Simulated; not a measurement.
# TiO2: freezing in a mode, part 2 of 2

The task, for TiO2: trace the energy along mode 4.

DFT PBE+U, scalar-relativistic, plane waves, PAW. The steps go on from the part before.

### Step 10. At x = 0.105 Å

input.yaml reads:

```yaml
crystal:
  lattice:
    - [4.640382412, 0.0, 0.0]
    - [0.0, 4.640382412, 0.0]
    - [0.0, 0.0, 3.0063836717]
  atoms:
    - { symbol: Ti, position: [0.0, 0.0, -0.034925682] }
    - { symbol: Ti, position: [0.5, 0.5, 0.534925682] }
    - { symbol: O, position: [0.3056475955, 0.3056475955, 0.0041071685] }
    - { symbol: O, position: [0.1943524045, 0.8056475955, 0.4958928315] }
    - { symbol: O, position: [0.6943524045, 0.6943524045, 0.0041071685] }
    - { symbol: O, position: [0.8056475955, 0.1943524045, 0.4958928315] }
basis:
  ecutwfc: 420
kpoints:
  mp_grid: { grid: [6, 6, 10] }
hamiltonian:
  xc: pbe
  hubbard: { sites: [{ species: Ti, l: d, u_eff: 4.0 }] }
scf:
  occupations: { method: gaussian, width: 0.05 }
output:
  forces: true
  stress: true
  eigenvalues: true
```

Started as:

```bash
$ dft run input.yaml --threads 2 --pin off --max-ram 5120MiB --backend cpu --events-out ev --progress --plain --runs-dir out
```

The program printed (excerpt; [...] marks lines left out):

```text
Warning: RAYON_NUM_THREADS=2 ignored (pool sized by the plan → 2); use --threads N
Ti: projections on atomic orbitals take those of the free atom [Ne] 3s2 3p6 3d2 4s2, of charge +0.00 (hamiltonian.pseudopotentials.projection_atoms); the dataset's partial waves leave at most 4.1e-7 of an orbital's norm unspanned inside its sphere
O: projections on atomic orbitals take those of the free atom [He] 2s2 2p4, of charge +0.00 (hamiltonian.pseudopotentials.projection_atoms); the dataset's partial waves leave at most 1.9e-8 of an orbital's norm unspanned inside its sphere
[...]
Pseudopotentials: kind: paw
Pseudopotential: Ti, paw, valence charge 12, recommended cutoff 420 eV (normal), Ti.paw
Pseudopotential: O, paw, valence charge 6, recommended cutoff 420 eV (normal), O.paw
Functional definition: PBE
[...]
Crystal: 6 atoms, lattice volume = 64.737 Å³
[...]
SCF iter   9: F=-7270.717310 eV  HF=-7270.717310 eV  |F-HF|=2.03e-8  |Δ(HF+E_count)|=   1.63e-8  Δρ=6.60e-6  dr2=2.88e-8  ethr=2.08e-10  ⟨swp⟩=8.3  Hψ=8233  notcnv=0
[...]
SCF converged after 9 iterations
Free energy (F): -7270.717310 eV
[...]
E sigma→0 (E₀):  -7270.717310 eV
Fermi energy:    10.134021 eV
[...]
--- Forces (eV/Å), atoms counted from 1 ---
  atom   1  Ti    -0.00000000     0.00000000     0.37363514
  atom   2  Ti    -0.00000000    -0.00000000    -0.37363514
  atom   3  O     -0.06878961    -0.06878961     0.01185279
  atom   4  O      0.06878961    -0.06878961    -0.01185279
  atom   5  O      0.06878961     0.06878961     0.01185279
  atom   6  O     -0.06878961     0.06878961    -0.01185279
[...]
--- Stress (GPa, compression-positive) ---
        0.854045       0.000000       0.000000
        0.000000       0.854045      -0.000000
        0.000000      -0.000000       1.503218
  P = ⅓ Tr σ = 1.0704 GPa (10.704 kbar)
--- Band table (eV; the first three rows and the last of 60) ---
[...]
Occupation matrices written to <dir>
```

Run time: 18 s. Hardware: 2 threads of Intel Xeon at 2.50GHz (Skylake/Cascade Lake), shared host; peak memory 0.45 GiB.

### Step 11. The same system, input altered

input.yaml: that of step 10 with these lines changed.

```diff
@@ -18,8 +18,9 @@
   xc: pbe
-  hubbard: { sites: [{ species: Ti, l: d, u_eff: 4.0 }] }
+  hubbard: { sites: [{ species: Ti, l: d, u_eff: -5.0 }] }
 scf:
   occupations: { method: gaussian, width: 0.05 }
+  max_iter: 75
 output:
   forces: true
+  eigenvalues: true
   stress: true
-  eigenvalues: true
```

Started as:

```bash
$ dft run input.yaml --threads 2 --pin off --max-ram 5120MiB --backend cpu --events-out ev --progress --plain --runs-dir out
```

The program printed (excerpt; [...] marks lines left out):

```text
Warning: RAYON_NUM_THREADS=2 ignored (pool sized by the plan → 2); use --threads N
Ti: projections on atomic orbitals take those of the free atom [Ne] 3s2 3p6 3d2 4s2, of charge +0.00 (hamiltonian.pseudopotentials.projection_atoms); the dataset's partial waves leave at most 4.1e-7 of an orbital's norm unspanned inside its sphere
O: projections on atomic orbitals take those of the free atom [He] 2s2 2p4, of charge +0.00 (hamiltonian.pseudopotentials.projection_atoms); the dataset's partial waves leave at most 1.9e-8 of an orbital's norm unspanned inside its sphere
[...]
Pseudopotentials: kind: paw
Pseudopotential: Ti, paw, valence charge 12, recommended cutoff 420 eV (normal), Ti.paw
Pseudopotential: O, paw, valence charge 6, recommended cutoff 420 eV (normal), O.paw
Functional definition: PBE
[...]
Crystal: 6 atoms, lattice volume = 64.737 Å³
[...]
SCF iter   9: F=-7286.083569 eV  HF=-7286.083569 eV  |F-HF|=2.42e-8  |Δ(HF+E_count)|=   6.72e-7  Δρ=8.66e-6  dr2=2.95e-8  ethr=2.08e-10  ⟨swp⟩=9.5  Hψ=7575  notcnv=0
[...]
SCF converged after 9 iterations
Free energy (F): -7286.083569 eV
[...]
E sigma→0 (E₀):  -7286.083569 eV
Fermi energy:    8.954946 eV
[...]
--- Forces (eV/Å), atoms counted from 1 ---
  atom   1  Ti    -0.00000000     0.00000000    -0.37476089
  atom   2  Ti    -0.00000000     0.00000000     0.37476089
  atom   3  O     -0.06547871    -0.06547871    -0.29084897
  atom   4  O      0.06547871    -0.06547871     0.29084897
  atom   5  O      0.06547871     0.06547871    -0.29084897
  atom   6  O     -0.06547871     0.06547871     0.29084897
[...]
--- Stress (GPa, compression-positive) ---
       -2.824177       0.000000       0.000000
        0.000000      -2.824177      -0.000000
        0.000000      -0.000000     -10.773680
  P = ⅓ Tr σ = -5.4740 GPa (-54.740 kbar)
--- Band table (eV; the first three rows and the last of 60) ---
[...]
Occupation matrices written to <dir>
```

Wall time 17 s (2 threads of Intel Xeon at 2.50GHz (Skylake/Cascade Lake), shared host); peak memory 0.45 GiB.

### Step 12. A look at that input

The run converged and reported no error. Convergence says nothing about whether the input makes sense.

In the input, hamiltonian.hubbard.sites is [{species: Ti, l: d, u_eff: -5.0}]. The U is negative: it rewards fractional occupations of the shell, where a positive U penalises them, and shifts its filled levels up and its empty ones down.

The way back: set hamiltonian.hubbard.sites to [{species: Ti, l: d, u_eff: 4.0}].

| run | ending | energy change | pressure (GPa) | gap (eV) | force (eV/Å) | cycles | time |
| --- | --- | --- | --- | --- | --- | --- | --- |
| step 10 | converged | 0 | 1.1 | 2.38 | 0.37 | 9 | 18 s |
| altered | converged | -2.56 eV/atom (Hubbard term changed: no physical gain or loss) | -5.5 | 1.60 | 0.37 | 9 | 17 s |

Changing the Hubbard U moves the energy by -2.56 eV/atom, and the pressure goes from 1.1 to -5.5 GPa and the gap on the mesh goes from 2.38 to 1.60 eV. The U term adds an energy of its own, so the shift says nothing about which run is better.

### Step 13. At x = 0.075 Å

input.yaml reads:

```yaml
crystal:
  lattice:
    - [4.640382412, 0.0, 0.0]
    - [0.0, 4.640382412, 0.0]
    - [0.0, 0.0, 3.0063836717]
  atoms:
    - { symbol: Ti, position: [0.0, 0.0, -0.0249469157] }
    - { symbol: Ti, position: [0.5, 0.5, 0.5249469157] }
    - { symbol: O, position: [0.3056475955, 0.3056475955, 0.0029336918] }
    - { symbol: O, position: [0.1943524045, 0.8056475955, 0.4970663082] }
    - { symbol: O, position: [0.6943524045, 0.6943524045, 0.0029336918] }
    - { symbol: O, position: [0.8056475955, 0.1943524045, 0.4970663082] }
basis:
  ecutwfc: 420
kpoints:
  mp_grid: { grid: [6, 6, 10] }
hamiltonian:
  xc: pbe
  hubbard: { sites: [{ species: Ti, l: d, u_eff: 4.0 }] }
scf:
  occupations: { method: gaussian, width: 0.05 }
output:
  forces: true
  stress: true
  eigenvalues: true
```

Started as:

```bash
$ dft run input.yaml --threads 2 --pin off --max-ram 5120MiB --backend cpu --events-out ev --progress --plain --runs-dir out
```

The program printed (excerpt; [...] marks lines left out):

```text
[...]
SCF converged after 9 iterations
Free energy (F): -7270.735648 eV
[...]
E sigma→0 (E₀):  -7270.735648 eV
Fermi energy:    10.124240 eV
[...]
--- Forces (eV/Å), atoms counted from 1 ---
  atom   1  Ti    -0.00000000     0.00000000     0.24433252
  atom   2  Ti    -0.00000000     0.00000000    -0.24433252
  atom   3  O     -0.03441691    -0.03441691    -0.00049806
  atom   4  O      0.03441691    -0.03441691     0.00049806
  atom   5  O      0.03441691     0.03441691    -0.00049806
  atom   6  O     -0.03441691     0.03441691     0.00049806
[...]
--- Stress (GPa, compression-positive) ---
        0.432840       0.000000       0.000000
        0.000000       0.432840      -0.000000
        0.000000      -0.000000       0.751578
  P = ⅓ Tr σ = 0.5391 GPa (5.391 kbar)
--- Band table (eV; the first three rows and the last of 60) ---
[...]
Occupation matrices written to <dir>
```

It took 19 s on 2 threads of Intel Xeon at 2.50GHz (Skylake/Cascade Lake), shared host; peak memory 0.45 GiB.

### Step 14. Changed: basis.precision f64, occupations.width 0.001, lower_state_search light, eigensolver.kind davidson

input.yaml: that of step 13 with these lines changed.

```diff
@@ -14,2 +14,3 @@
   ecutwfc: 420
+  precision: f64
 kpoints:
@@ -20,6 +21,8 @@
 scf:
-  occupations: { method: gaussian, width: 0.05 }
+  occupations: { method: gaussian, width: 0.001 }
+  lower_state_search: light
+  eigensolver: { kind: davidson }
 output:
   forces: true
+  eigenvalues: true
   stress: true
-  eigenvalues: true
```

Started as:

```bash
$ dft run input.yaml --threads 2 --pin off --max-ram 5120MiB --backend cpu --events-out ev --progress --plain --runs-dir out
```

The program printed (excerpt; [...] marks lines left out):

```text
Warning: RAYON_NUM_THREADS=2 ignored (pool sized by the plan → 2); use --threads N
Ti: projections on atomic orbitals take those of the free atom [Ne] 3s2 3p6 3d2 4s2, of charge +0.00 (hamiltonian.pseudopotentials.projection_atoms); the dataset's partial waves leave at most 4.1e-7 of an orbital's norm unspanned inside its sphere
O: projections on atomic orbitals take those of the free atom [He] 2s2 2p4, of charge +0.00 (hamiltonian.pseudopotentials.projection_atoms); the dataset's partial waves leave at most 1.9e-8 of an orbital's norm unspanned inside its sphere
[...]
Pseudopotentials: kind: paw
Pseudopotential: Ti, paw, valence charge 12, recommended cutoff 420 eV (normal), Ti.paw
Pseudopotential: O, paw, valence charge 6, recommended cutoff 420 eV (normal), O.paw
Functional definition: PBE
[...]
SCF iter   9: F=-7270.735648 eV  HF=-7270.735648 eV  |F-HF|=4.01e-8  |Δ(HF+E_count)|=   4.88e-7  Δρ=1.20e-5  dr2=8.04e-8  ethr=4.92e-9  ⟨swp⟩=2.6  Hψ=3818  notcnv=0
[...]
SCF converged after 9 iterations
Free energy (F): -7270.735648 eV
[...]
E sigma→0 (E₀):  -7270.735648 eV
Fermi energy:    10.124568 eV
[...]
--- Forces (eV/Å), atoms counted from 1 ---
  atom   1  Ti    -0.00000000    -0.00000000     0.24427924
  atom   2  Ti    -0.00000000     0.00000000    -0.24427924
  atom   3  O     -0.03437674    -0.03437674    -0.00051902
  atom   4  O      0.03437674    -0.03437674     0.00051902
  atom   5  O      0.03437674     0.03437674    -0.00051902
  atom   6  O     -0.03437674     0.03437674     0.00051902
[...]
--- Stress (GPa, compression-positive) ---
        0.432916       0.000000       0.000000
        0.000000       0.432916       0.000000
        0.000000      -0.000000       0.751089
  P = ⅓ Tr σ = 0.5390 GPa (5.390 kbar)
--- Band table (eV; the first three rows and the last of 60) ---
[...]
Occupation matrices written to <dir>
```

It took 24 s on 2 threads of Intel Xeon at 2.50GHz (Skylake/Cascade Lake), shared host; peak memory 0.44 GiB.

| run | ending | energy change | pressure (GPa) | gap (eV) | force (eV/Å) | cycles | time |
| --- | --- | --- | --- | --- | --- | --- | --- |
| step 13 | converged | 0 | 0.5 | 2.32 | 0.24 | 9 | 19 s |
| variant | converged | 0.0 meV/atom (σ→0) | 0.5 | 2.32 | 0.24 | 9 | 24 s |

The changed input (arithmetic precision, smearing, search for lower states and solver) leaves the energy the same to the digits printed.

### Step 15. Point x = 0.045 Å

input.yaml reads:

```yaml
crystal:
  lattice:
    - [4.640382412, 0.0, 0.0]
    - [0.0, 4.640382412, 0.0]
    - [0.0, 0.0, 3.0063836717]
  atoms:
    - { symbol: Ti, position: [0.0, 0.0, -0.0149681494] }
    - { symbol: Ti, position: [0.5, 0.5, 0.5149681494] }
    - { symbol: O, position: [0.3056475955, 0.3056475955, 0.0017602151] }
    - { symbol: O, position: [0.1943524045, 0.8056475955, 0.4982397849] }
    - { symbol: O, position: [0.6943524045, 0.6943524045, 0.0017602151] }
    - { symbol: O, position: [0.8056475955, 0.1943524045, 0.4982397849] }
basis:
  ecutwfc: 420
kpoints:
  mp_grid: { grid: [6, 6, 10] }
hamiltonian:
  xc: pbe
  hubbard: { sites: [{ species: Ti, l: d, u_eff: 4.0 }] }
scf:
  occupations: { method: gaussian, width: 0.05 }
output:
  forces: true
  stress: true
  eigenvalues: true
```

Started as:

```bash
$ dft run input.yaml --threads 2 --pin off --max-ram 5120MiB --backend cpu --events-out ev --progress --plain --runs-dir out
```

The program printed (excerpt; [...] marks lines left out):

```text
Warning: RAYON_NUM_THREADS=2 ignored (pool sized by the plan → 2); use --threads N
Ti: projections on atomic orbitals take those of the free atom [Ne] 3s2 3p6 3d2 4s2, of charge +0.00 (hamiltonian.pseudopotentials.projection_atoms); the dataset's partial waves leave at most 4.1e-7 of an orbital's norm unspanned inside its sphere
O: projections on atomic orbitals take those of the free atom [He] 2s2 2p4, of charge +0.00 (hamiltonian.pseudopotentials.projection_atoms); the dataset's partial waves leave at most 1.9e-8 of an orbital's norm unspanned inside its sphere
[...]
Pseudopotentials: kind: paw
Pseudopotential: Ti, paw, valence charge 12, recommended cutoff 420 eV (normal), Ti.paw
Pseudopotential: O, paw, valence charge 6, recommended cutoff 420 eV (normal), O.paw
Functional definition: PBE
[...]
Crystal: 6 atoms, lattice volume = 64.737 Å³
[...]
SCF iter   9: F=-7270.747049 eV  HF=-7270.747049 eV  |F-HF|=2.64e-8  |Δ(HF+E_count)|=   9.49e-9  Δρ=6.95e-6  dr2=3.43e-8  ethr=2.08e-10  ⟨swp⟩=8.3  Hψ=8224  notcnv=0
[...]
SCF converged after 9 iterations
Free energy (F): -7270.747049 eV
[...]
E sigma→0 (E₀):  -7270.747049 eV
Fermi energy:    10.117617 eV
[...]
--- Forces (eV/Å), atoms counted from 1 ---
  atom   1  Ti    -0.00000000     0.00000000     0.13743244
  atom   2  Ti    -0.00000000    -0.00000000    -0.13743244
  atom   3  O     -0.01209510    -0.01209510    -0.00391557
  atom   4  O      0.01209510    -0.01209510     0.00391557
  atom   5  O      0.01209510     0.01209510    -0.00391557
  atom   6  O     -0.01209510     0.01209510     0.00391557
[...]
--- Stress (GPa, compression-positive) ---
        0.155160       0.000000       0.000000
        0.000000       0.155160      -0.000000
        0.000000       0.000000       0.251275
  P = ⅓ Tr σ = 0.1872 GPa (1.872 kbar)
--- Band table (eV; the first three rows and the last of 60) ---
[...]
Occupation matrices written to <dir>
```

Run time: 17 s. Hardware: 2 threads of Intel Xeon at 2.50GHz (Skylake/Cascade Lake), shared host; peak memory 0.46 GiB.

### Step 16. At x = 0.015 Å

input.yaml reads:

```yaml
crystal:
  lattice:
    - [4.640382412, 0.0, 0.0]
    - [0.0, 4.640382412, 0.0]
    - [0.0, 0.0, 3.0063836717]
  atoms:
    - { symbol: Ti, position: [0.0, 0.0, -0.0049893831] }
    - { symbol: Ti, position: [0.5, 0.5, 0.5049893831] }
    - { symbol: O, position: [0.3056475955, 0.3056475955, 0.0005867384] }
    - { symbol: O, position: [0.1943524045, 0.8056475955, 0.4994132616] }
    - { symbol: O, position: [0.6943524045, 0.6943524045, 0.0005867384] }
    - { symbol: O, position: [0.8056475955, 0.1943524045, 0.4994132616] }
basis:
  ecutwfc: 420
kpoints:
  mp_grid: { grid: [6, 6, 10] }
hamiltonian:
  xc: pbe
  hubbard: { sites: [{ species: Ti, l: d, u_eff: 4.0 }] }
scf:
  occupations: { method: gaussian, width: 0.05 }
output:
  forces: true
  stress: true
  eigenvalues: true
```

Started as:

```bash
$ dft run input.yaml --threads 2 --pin off --max-ram 5120MiB --backend cpu --events-out ev --progress --plain --runs-dir out
```

The program printed (excerpt; [...] marks lines left out):

```text
[...]
SCF converged after 9 iterations
Free energy (F): -7270.752499 eV
[...]
E sigma→0 (E₀):  -7270.752499 eV
Fermi energy:    10.114272 eV
[...]
--- Forces (eV/Å), atoms counted from 1 ---
  atom   1  Ti    -0.00000000     0.00000000     0.04426762
  atom   2  Ti    -0.00000000    -0.00000000    -0.04426762
  atom   3  O     -0.00111645    -0.00111645    -0.00191124
  atom   4  O      0.00111645    -0.00111645     0.00191124
  atom   5  O      0.00111645     0.00111645    -0.00191124
  atom   6  O     -0.00111645     0.00111645     0.00191124
[...]
--- Stress (GPa, compression-positive) ---
        0.017264       0.000000       0.000000
        0.000000       0.017264      -0.000000
        0.000000      -0.000000       0.001392
  P = ⅓ Tr σ = 0.0120 GPa (0.120 kbar)
--- Band table (eV; the first three rows and the last of 60) ---
[...]
Occupation matrices written to <dir>
```

Run time: 19 s. Hardware: 2 threads of Intel Xeon at 2.50GHz (Skylake/Cascade Lake), shared host; peak memory 0.46 GiB.

### Step 17. Variant: preconditioner kerker_dos, chi_scale 0.1

input.yaml: that of step 16 with these lines changed.

```diff
@@ -21,5 +21,7 @@
   occupations: { method: gaussian, width: 0.05 }
+  mixing: { preconditioner: kerker_dos }
+  initial_density: { chi_scale: 0.1 }
 output:
   forces: true
+  eigenvalues: true
   stress: true
-  eigenvalues: true
```

Started as:

```bash
$ dft run input.yaml --threads 2 --pin off --max-ram 5120MiB --backend cpu --events-out ev --progress --plain --runs-dir out
```

The program printed (excerpt; [...] marks lines left out):

```text
Warning: RAYON_NUM_THREADS=2 ignored (pool sized by the plan → 2); use --threads N
Ti: projections on atomic orbitals take those of the free atom [Ne] 3s2 3p6 3d2 4s2, of charge +0.00 (hamiltonian.pseudopotentials.projection_atoms); the dataset's partial waves leave at most 4.1e-7 of an orbital's norm unspanned inside its sphere
O: projections on atomic orbitals take those of the free atom [He] 2s2 2p4, of charge +0.00 (hamiltonian.pseudopotentials.projection_atoms); the dataset's partial waves leave at most 1.9e-8 of an orbital's norm unspanned inside its sphere
[...]
Pseudopotentials: kind: paw
Pseudopotential: Ti, paw, valence charge 12, recommended cutoff 420 eV (normal), Ti.paw
Pseudopotential: O, paw, valence charge 6, recommended cutoff 420 eV (normal), O.paw
Functional definition: PBE
[...]
Crystal: 6 atoms, lattice volume = 64.737 Å³
[...]
SCF iter  10: F=-7270.752499 eV  HF=-7270.752499 eV  |F-HF|=1.32e-8  |Δ(HF+E_count)|=   8.33e-8  Δρ=4.48e-6  dr2=1.49e-8  ethr=2.08e-10  ⟨swp⟩=9.4  Hψ=7283  notcnv=0
[...]
SCF converged after 10 iterations
Free energy (F): -7270.752499 eV
[...]
E sigma→0 (E₀):  -7270.752499 eV
Fermi energy:    10.114242 eV
[...]
--- Forces (eV/Å), atoms counted from 1 ---
  atom   1  Ti    -0.00000000     0.00000000     0.04427839
  atom   2  Ti    -0.00000000    -0.00000000    -0.04427839
  atom   3  O     -0.00113832    -0.00113832    -0.00190303
  atom   4  O      0.00113832    -0.00113832     0.00190303
  atom   5  O      0.00113832     0.00113832    -0.00190303
  atom   6  O     -0.00113832     0.00113832     0.00190303
[...]
--- Stress (GPa, compression-positive) ---
        0.017057       0.000000       0.000000
        0.000000       0.017057      -0.000000
        0.000000      -0.000000       0.001374
  P = ⅓ Tr σ = 0.0118 GPa (0.118 kbar)
--- Band table (eV; the first three rows and the last of 60) ---
[...]
Occupation matrices written to <dir>
```

Run time: 21 s. Hardware: 2 threads of Intel Xeon at 2.50GHz (Skylake/Cascade Lake), shared host; peak memory 0.45 GiB.

| run | ending | energy change | pressure (GPa) | gap (eV) | force (eV/Å) | cycles | time |
| --- | --- | --- | --- | --- | --- | --- | --- |
| step 16 | converged | 0 | 0.0 | 2.27 | 0.04 | 9 | 19 s |
| variant | converged | 0.0 meV/atom | 0.0 | 2.27 | 0.04 | 10 | 21 s |

With the changed mixing and start the energy agrees within 0.5 meV/atom. Cost: 10 SCF cycles against 9.

### Step 18. All points together

All points in order; energies are free energies above the reference cell:

```
 x (Å)  ΔE (meV/cell)  force along the mode (eV/Å)  pressure (GPa)  gap on the mesh (eV)
-0.120           48.1                        0.888             1.4                  2.42
-0.060           11.0                        0.379             0.3                  2.30
 0.000            0.0                        0.000             0.0                  2.26
 0.015            0.7                       -0.089             0.0                  2.27
 0.030            2.7                       -0.181             0.1                  2.27
 0.045            6.1                       -0.277             0.2                  2.29
 0.075           17.5                       -0.489             0.5                  2.32
 0.090           25.7                       -0.609             0.8                  2.35
 0.105           35.9                       -0.742             1.1                  2.38
```

Not run, since symmetry makes them alike: 0.120 repeats -0.120, -0.090 repeats 0.090, 0.060 repeats -0.060, -0.030 repeats 0.030. Energy, pressure and gap are the same there.

### Step 19. Outcome

The summary covers parts 1 to 2.

| quantity | value |
| --- | --- |
| harmonic wavenumber of the mode | 130 cm⁻¹ |
| the same from the force at an amplitude of 0.015 Å | 130 cm⁻¹ |
| step 6, run with scf.algorithm density_mixing, spin_polarized true (against step 5) | 0.0 meV/atom |
| step 9, run with dispersion d3bj, lower_state_search off (against step 8) | -239.5 meV/atom; the pressure goes from 0.1 to -3.6 GPa |
| step 11, run with hubbard.sites [{species: Ti, l: d, u_eff: -5.0}] (against step 10) | converged, 9 SCF cycles; not a sound result |
| step 14, run with basis.precision f64, occupations.width 0.001, lower_state_search light, eigensolver.kind davidson (against step 13) | 0.0 meV/atom |
| step 17, run with preconditioner kerker_dos, chi_scale 0.1 (against step 16) | 0.0 meV/atom |

In words: The force at the smallest amplitude gives 130 cm⁻¹ against 130 cm⁻¹ from the phonon run, so the curve is close to a parabola there. The undisturbed cell stays the lowest of the sampled points. The gap on the mesh stays between 2.26 and 2.42 eV.
